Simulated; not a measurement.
# (AgH)3 ring (Ag3H3): inputs that go wrong

2 inputs were typed for (AgH)3 ring (Ag3H3). Each is run as it stands; the log then has to tell whether the result can be used.

The runs use an electronic-structure code, Gaussian basis; the settings change from run to run.

1 further run of the same task is left out (set aside as unsound or not needed). Runs told in other sessions of the task aren't counted.

## (1) The molecule

An earlier PBE0-D4 in a triple-zeta def2 set relaxation fixed the geometry. Ag takes a core potential in def2 sets; no spin-orbit term is included.

6 atoms, charge 0, spin multiplicity 1.

Atoms are counted from 1 here; the program's logs count them from 0.

Bond lengths: Ag1–H2 1.847 Å, Ag1–Ag3 2.723 Å, Ag1–Ag5 2.723 Å, Ag1–H6 1.847 Å, H2–Ag3 1.847 Å, Ag3–H4 1.847 Å, Ag3–Ag5 2.723 Å, H4–Ag5 1.847 Å, Ag5–H6 1.847 Å. Angles: H2–Ag1–Ag3 42.5°, H2–Ag1–Ag5 102.5°, H2–Ag1–H6 145.0°, Ag3–Ag1–Ag5 60.0°, Ag3–Ag1–H6 102.5°, Ag5–Ag1–H6 42.5°, Ag1–H2–Ag3 95.0°, Ag1–Ag3–H2 42.5°, Ag1–Ag3–H4 102.5°, Ag1–Ag3–Ag5 60.0°, H2–Ag3–H4 145.0°, H2–Ag3–Ag5 102.5°, H4–Ag3–Ag5 42.5°, Ag3–H4–Ag5 95.0°, Ag1–Ag5–Ag3 60.0°, Ag1–Ag5–H4 102.5°, Ag1–Ag5–H6 42.5°, Ag3–Ag5–H4 42.5° and more.

## (2) Try 1

Input file in.yaml:

```yaml
crystal:
  periodic: [false, false, false]
  atoms:
    - {symbol: Ag, position_ang: [1.390021, -0.635957, 0.366786]}
    - {symbol: H, position_ang: [1.649071, 1.180608, 0.157475]}
    - {symbol: Ag, position_ang: [-0.115767, 1.548432, -0.245141]}
    - {symbol: H, position_ang: [-1.798657, 0.823158, -0.474663]}
    - {symbol: Ag, position_ang: [-1.274256, -0.912473, -0.121649]}
    - {symbol: H, position_ang: [0.149589, -2.003767, 0.317181]}
basis:
  gaussian: {orbitals: def2-TZVPPP}
magnetization: {spin_polarized: true, initial_magnetization: 0}
hamiltonian: {xc: {name: PBE0-DH}}
scf: {omitted_lower_state_checks: [starts]}
output: {forces: true}
```

The run is started by

```
$ dft run in.yaml --threads 4 --pin off --events-out ev --progress --plain --max-ram 3916MiB
```

What it wrote:

```text
Error: <dir> can't be read: No such file or directory (os error 2)
```

It took 0.05 s on 4 threads of Intel Xeon at 2.60GHz, shared host.

Diagnosis: The program refused the input before any cycle. It says: «<dir> can't be read: No such file or directory (os error 2)» No basis of that name is known. Fix: choose a basis that the program's library holds for every element.

## (3) Try 2

Input file in.yaml:

```yaml
crystal:
  periodic: [false, false, false]
  atoms:
    - {symbol: Ag, position_ang: [1.390021, -0.635957, 0.366786]}
    - {symbol: H, position_ang: [1.649071, 1.180608, 0.157475]}
    - {symbol: Ag, position_ang: [-0.115767, 1.548432, -0.245141]}
    - {symbol: H, position_ang: [-1.798657, 0.823158, -0.474663]}
    - {symbol: Ag, position_ang: [-1.274256, -0.912473, -0.121649]}
    - {symbol: H, position_ang: [0.149589, -2.003767, 0.317181]}
basis:
  gaussian: {orbitals: def2-TZVP}
hamiltonian: {xc: {name: HF}}
correlation: {method: mp2, frozen_orbitals: {Ag: 0}}
scf: {omitted_lower_state_checks: [starts]}
output: {forces: true}
```

The command is unchanged.

What it wrote:

```text
Functional definition: HF
  name "HF"
  cite "Fock, Z. Phys. 61, 126 (1930) doi:10.1007/BF01340294"
  parent pbe
  exchange = exact_x
  correlation = 0
these checks for a lower state are left out or cut short: starts
Error: "frozen_orbitals" has no count for H
```

It took 0.05 s on 4 threads of Intel Xeon at 2.60GHz, shared host.

Diagnosis: The program refused the input. Frozen orbitals are typed for one element alone, and the program wants a count for each. To mend it, leave frozen_orbitals out, or give every element a count that its core really has.

## (4) How the tries ended

```tsv
try	level	ended	cause	time
1	PBE0-DH/def2-TZVPPP	refused	no basis of that name is known	0.05 s
2	MP2/def2-TZVP	refused	frozen orbitals are typed for one element alone, and the program wants a count for each	0.05 s
```

In words: 2 refused. A refusal costs next to no computing time.
